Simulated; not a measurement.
Geometry optimisation, DFT PBE-D3(BJ), scalar-relativistic, plane waves, PAW.

The input (input.yaml):

```yaml
crystal:
  lattice:
    - [5.71908, 0.0, 0.0]
    - [0.0, 5.238, 0.0]
    - [0.0, 0.0, 15.597568]
  atoms:
    - { symbol: Si, position: [0.0, 0.0, 0.0641126] }
    - { symbol: Si, position: [0.5, 0.25, 0.0641126] }
    - { symbol: O, position: [1.0, 0.0, 0.175542] }
    - { symbol: O, position: [0.1961, 0.25, 0.0641126] }
    - { symbol: O, position: [0.5, 0.0, 0.1360155] }
    - { symbol: O, position: [0.8039, 0.25, 0.0641126] }
    - { symbol: Si, position: [0.5, 0.0, 0.247445] }
    - { symbol: Si, position: [1.0, 0.25, 0.247445] }
    - { symbol: O, position: [0.5, 0.0, 0.3588744] }
    - { symbol: O, position: [0.6961, 0.25, 0.247445] }
    - { symbol: O, position: [1.0, 0.0, 0.3193479] }
    - { symbol: O, position: [0.3039, 0.25, 0.247445] }
    - { symbol: Si, position: [0.0, 0.5, 0.0641126] }
    - { symbol: Si, position: [0.5, 0.75, 0.0641126] }
    - { symbol: O, position: [1.0, 0.5, 0.175542] }
    - { symbol: O, position: [0.1961, 0.75, 0.0641126] }
    - { symbol: O, position: [0.5, 0.5, 0.1360155] }
    - { symbol: O, position: [0.8039, 0.75, 0.0641126] }
    - { symbol: Si, position: [0.5, 0.5, 0.247445] }
    - { symbol: Si, position: [1.0, 0.75, 0.247445] }
    - { symbol: O, position: [0.5, 0.5, 0.3588744] }
    - { symbol: O, position: [0.6961, 0.75, 0.247445] }
    - { symbol: O, position: [1.0, 0.5, 0.3193479] }
    - { symbol: O, position: [0.3039, 0.75, 0.247445] }
    - { symbol: Si, position: [0.8323508, 0.6465852, 0.4678658] }
    - { symbol: H, position: [1.0049005, 0.4581722, 0.4362685] }
    - { symbol: H, position: [0.8954911, 0.9037165, 0.4362685] }
    - { symbol: H, position: [0.5968437, 0.5776671, 0.4362685] }
    - { symbol: H, position: [0.8323508, 0.6465852, 0.5627524] }
basis:
  ecutwfc: 420.0
kpoints:
  mp_grid: { grid: [2, 2, 1] }
hamiltonian:
  xc: pbe
  dispersion: d3bj
  pseudopotentials: { kind: paw, paw: { folder: soft_1 } }
scf:
  occupations: { method: fermi_dirac, width: 0.02 }
  lower_state_search: "off"
relax:
  f_tol: 0.08
  max_steps: 25
  adjacent_minimum: "off"
  constraints: [{ sites: [0, 1, 3, 5, 12, 13, 15, 17] }]
```

Command:

```bash
$ dft run input.yaml --threads 1 --pin off --max-ram 3072MiB --backend cpu --events-out ev --progress --plain --runs-dir out
```

Problem. Where does it end, and by what steps?

Solution. The forces met the threshold. Limits of this set-up: coarse k mesh, thin slab, slab without dipole correction. After 17 steps the energy has fallen by 9.138 eV; H27 moved furthest, 1.82 Å. Parted: O5–Si7 (1.74 → 2.57 Å), Si25–H28 (1.48 → 2.97 Å). Joined: O21–H28 (1.39 → 1.04 Å), O23–Si25 (2.62 → 1.76 Å).

```json
{"step": "0", "energy less start (eV)": "0.0000", "largest force component (eV/Å)": "5.392", "accepted": "yes"}
{"step": "1", "energy less start (eV)": "-1.7711", "largest force component (eV/Å)": "4.065", "accepted": "yes"}
{"step": "2", "energy less start (eV)": "-3.7511", "largest force component (eV/Å)": "2.680", "accepted": "yes"}
{"step": "3", "energy less start (eV)": "-3.9098", "largest force component (eV/Å)": "8.040", "accepted": "yes"}
{"step": "4", "energy less start (eV)": "-5.0474", "largest force component (eV/Å)": "1.953", "accepted": "yes"}
{"step": "5", "energy less start (eV)": "-5.5287", "largest force component (eV/Å)": "1.966", "accepted": "yes"}
{"step": "6", "energy less start (eV)": "-6.1928", "largest force component (eV/Å)": "1.709", "accepted": "yes"}
{"step": "7", "energy less start (eV)": "-6.9349", "largest force component (eV/Å)": "1.110", "accepted": "yes"}
{"step": "8", "energy less start (eV)": "-7.6383", "largest force component (eV/Å)": "1.068", "accepted": "yes"}
{"step": "9", "energy less start (eV)": "-8.2144", "largest force component (eV/Å)": "0.873", "accepted": "yes"}
{"step": "10", "energy less start (eV)": "-8.5835", "largest force component (eV/Å)": "0.498", "accepted": "yes"}
{"step": "11", "energy less start (eV)": "-8.7993", "largest force component (eV/Å)": "0.680", "accepted": "yes"}
{"step": "12", "energy less start (eV)": "-8.9456", "largest force component (eV/Å)": "0.612", "accepted": "yes"}
{"step": "13", "energy less start (eV)": "-9.0447", "largest force component (eV/Å)": "0.567", "accepted": "yes"}
{"step": "14", "energy less start (eV)": "-9.1050", "largest force component (eV/Å)": "0.277", "accepted": "yes"}
{"step": "15", "energy less start (eV)": "-9.1261", "largest force component (eV/Å)": "0.222", "accepted": "yes"}
{"step": "16", "energy less start (eV)": "-9.1349", "largest force component (eV/Å)": "0.111", "accepted": "yes"}
{"step": "17", "energy less start (eV)": "-9.1377", "largest force component (eV/Å)": "0.036", "accepted": "yes"}
```

```xyz
29
Lattice="5.7191 0.0000 0.0000 0.0000 5.2380 0.0000 0.0000 0.0000 15.5976" Properties=species:S:1:pos:R:3
Si 0.000 0.000 1.000
Si 2.860 1.310 1.000
O 5.714 0.005 2.735
O 1.122 1.310 1.000
O 2.862 0.002 1.981
O 4.598 1.310 1.000
Si 2.865 0.003 4.552
Si 5.721 1.270 4.069
O 2.882 -0.107 6.150
O 3.957 1.313 4.055
O 5.721 -0.005 5.131
O 1.768 1.306 4.044
Si 0.000 2.619 1.000
Si 2.860 3.929 1.000
O 5.720 2.612 2.807
O 1.122 3.929 1.000
O 2.861 2.617 2.030
O 4.598 3.929 1.000
Si 2.856 2.627 4.358
Si 5.724 3.964 4.063
O 2.798 2.668 6.010
O 3.964 3.928 4.011
O 5.730 2.616 5.220
O 1.762 3.940 3.988
Si 5.945 2.553 6.964
H 6.670 1.308 7.281
H 6.595 3.820 7.363
H 2.918 3.643 6.349
H 4.580 2.509 7.538
```

Whether the end is a true minimum wasn't checked by a vibrational analysis.

Run time: 4 min on 1 thread of Arm Neoverse V1, on a shared host, peak memory 0.65 GiB.
